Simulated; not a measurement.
# Ionisation of Mg: one atom, several choices of exchange strength α

How much does the choice of exchange strength α matter for taking an electron from Mg? Both Mg ([Ne] 3s2) and Mg⁺ ([Ne] 3s1) are run for each choice.

Method: non-relativistic Kohn-Sham, spin-unpolarised, spherical densities, point nucleus. Code: a radial shooting solver on a logarithmic mesh, Libxc functionals.

**1. What is computed**

* element: magnesium (Z = 12)
* charge: 0
* electrons: 12
* configuration: [Ne] 3s2
* ion: Mg⁺, [Ne] 3s1
* choices: α = 0.667; α = 0.806; α = 0.846; α = 0.912; α = 0.921; α = 0.924; α = 0.976; α = 1.038

Outer shells as boxes (Hund's rule):

Mg
```
[Ne] core
3s [↑↓]
```

Mg⁺
```
[Ne] core
3s [↑ ]
```

**2. α = 0.667: Mg**

Input:

```text
Z 12
configuration [Ne] 3s2
relativity non-relativistic
functional xalpha 0.667
spin unpolarised
nucleus point
```

**3. α = 0.667: Mg⁺**

Input:

```text
Z 12
configuration [Ne] 3s1
relativity non-relativistic
functional xalpha 0.667
spin unpolarised
nucleus point
```

**4. α = 0.806: Mg**

Input:

```text
Z 12
configuration [Ne] 3s2
relativity non-relativistic
functional xalpha 0.806
spin unpolarised
nucleus point
```

**5. α = 0.806: Mg⁺**

Input:

```text
Z 12
configuration [Ne] 3s1
relativity non-relativistic
functional xalpha 0.806
spin unpolarised
nucleus point
```

**6. α = 0.846: Mg**

Input:

```text
Z 12
configuration [Ne] 3s2
relativity non-relativistic
functional xalpha 0.846
spin unpolarised
nucleus point
```

**7. α = 0.846: Mg⁺**

Input:

```text
Z 12
configuration [Ne] 3s1
relativity non-relativistic
functional xalpha 0.846
spin unpolarised
nucleus point
```

**8. α = 0.912: Mg**

Input:

```text
Z 12
configuration [Ne] 3s2
relativity non-relativistic
functional xalpha 0.912
spin unpolarised
nucleus point
```

**9. α = 0.912: Mg⁺**

Input:

```text
Z 12
configuration [Ne] 3s1
relativity non-relativistic
functional xalpha 0.912
spin unpolarised
nucleus point
```

**10. α = 0.921: Mg**

Input:

```text
Z 12
configuration [Ne] 3s2
relativity non-relativistic
functional xalpha 0.921
spin unpolarised
nucleus point
```

**11. α = 0.921: Mg⁺**

Input:

```text
Z 12
configuration [Ne] 3s1
relativity non-relativistic
functional xalpha 0.921
spin unpolarised
nucleus point
```

**12. α = 0.924: Mg**

Input:

```text
Z 12
configuration [Ne] 3s2
relativity non-relativistic
functional xalpha 0.924
spin unpolarised
nucleus point
```

**13. α = 0.924: Mg⁺**

Input:

```text
Z 12
configuration [Ne] 3s1
relativity non-relativistic
functional xalpha 0.924
spin unpolarised
nucleus point
```

**14. α = 0.976: Mg**

Input:

```text
Z 12
configuration [Ne] 3s2
relativity non-relativistic
functional xalpha 0.976
spin unpolarised
nucleus point
```

**15. α = 0.976: Mg⁺**

Input:

```text
Z 12
configuration [Ne] 3s1
relativity non-relativistic
functional xalpha 0.976
spin unpolarised
nucleus point
```

**16. α = 1.038: Mg**

Input:

```text
Z 12
configuration [Ne] 3s2
relativity non-relativistic
functional xalpha 1.038
spin unpolarised
nucleus point
```

**17. α = 1.038: Mg⁺**

Input:

```text
Z 12
configuration [Ne] 3s1
relativity non-relativistic
functional xalpha 1.038
spin unpolarised
nucleus point
```

Q: Predict the outcome of this session. Wanted: for each run, exchange strength α; E(Mg); Δ-SCF; −ε(HOMO); <r> HOMO; error.

As calculated:

```csv
exchange strength α,E(Mg) (hartree),Δ-SCF (eV),−ε(HOMO) (eV),<r> HOMO (bohr),error (eV)
α = 0.667,-198.25606,7.101,3.869,3.219,-0.55
α = 0.806,-201.30618,7.991,4.671,3.078,+0.35
α = 0.846,-202.19111,8.257,4.913,3.040,+0.61
α = 0.912,-203.65830,8.703,5.323,2.980,+1.06
α = 0.921,-203.85904,8.765,5.380,2.972,+1.12
α = 0.924,-203.92600,8.786,5.399,2.969,+1.14
α = 0.976,-205.08938,9.147,5.733,2.924,+1.50
α = 1.038,-206.48358,9.586,6.143,2.873,+1.94
```

In words: The NIST Atomic Spectra Database lists 7.646 eV (measured). The smallest miss is that of α = 0.806 (+0.35 eV), the largest that of α = 1.038 (+1.94 eV). The ionisation energies span 2.49 eV, the total energies of Mg 224 eV: most of the change in the total cancels in the difference. α = 2/3 is LDA exchange; there is no correlation term. The tabulated value is met near α = 0.75. Spin polarisation and multiplet splitting are left out, so open shells lie too high by an amount that depends on their filling.

**Sources of the measured values.**

From NIST Atomic Spectra Database: ionisation energy of Mg 7.64624 eV.

Timing: 16 timed runs behind this needed 0.04 to 0.05 s of wall time each (median 0.05 s), on one thread (processor not recorded).
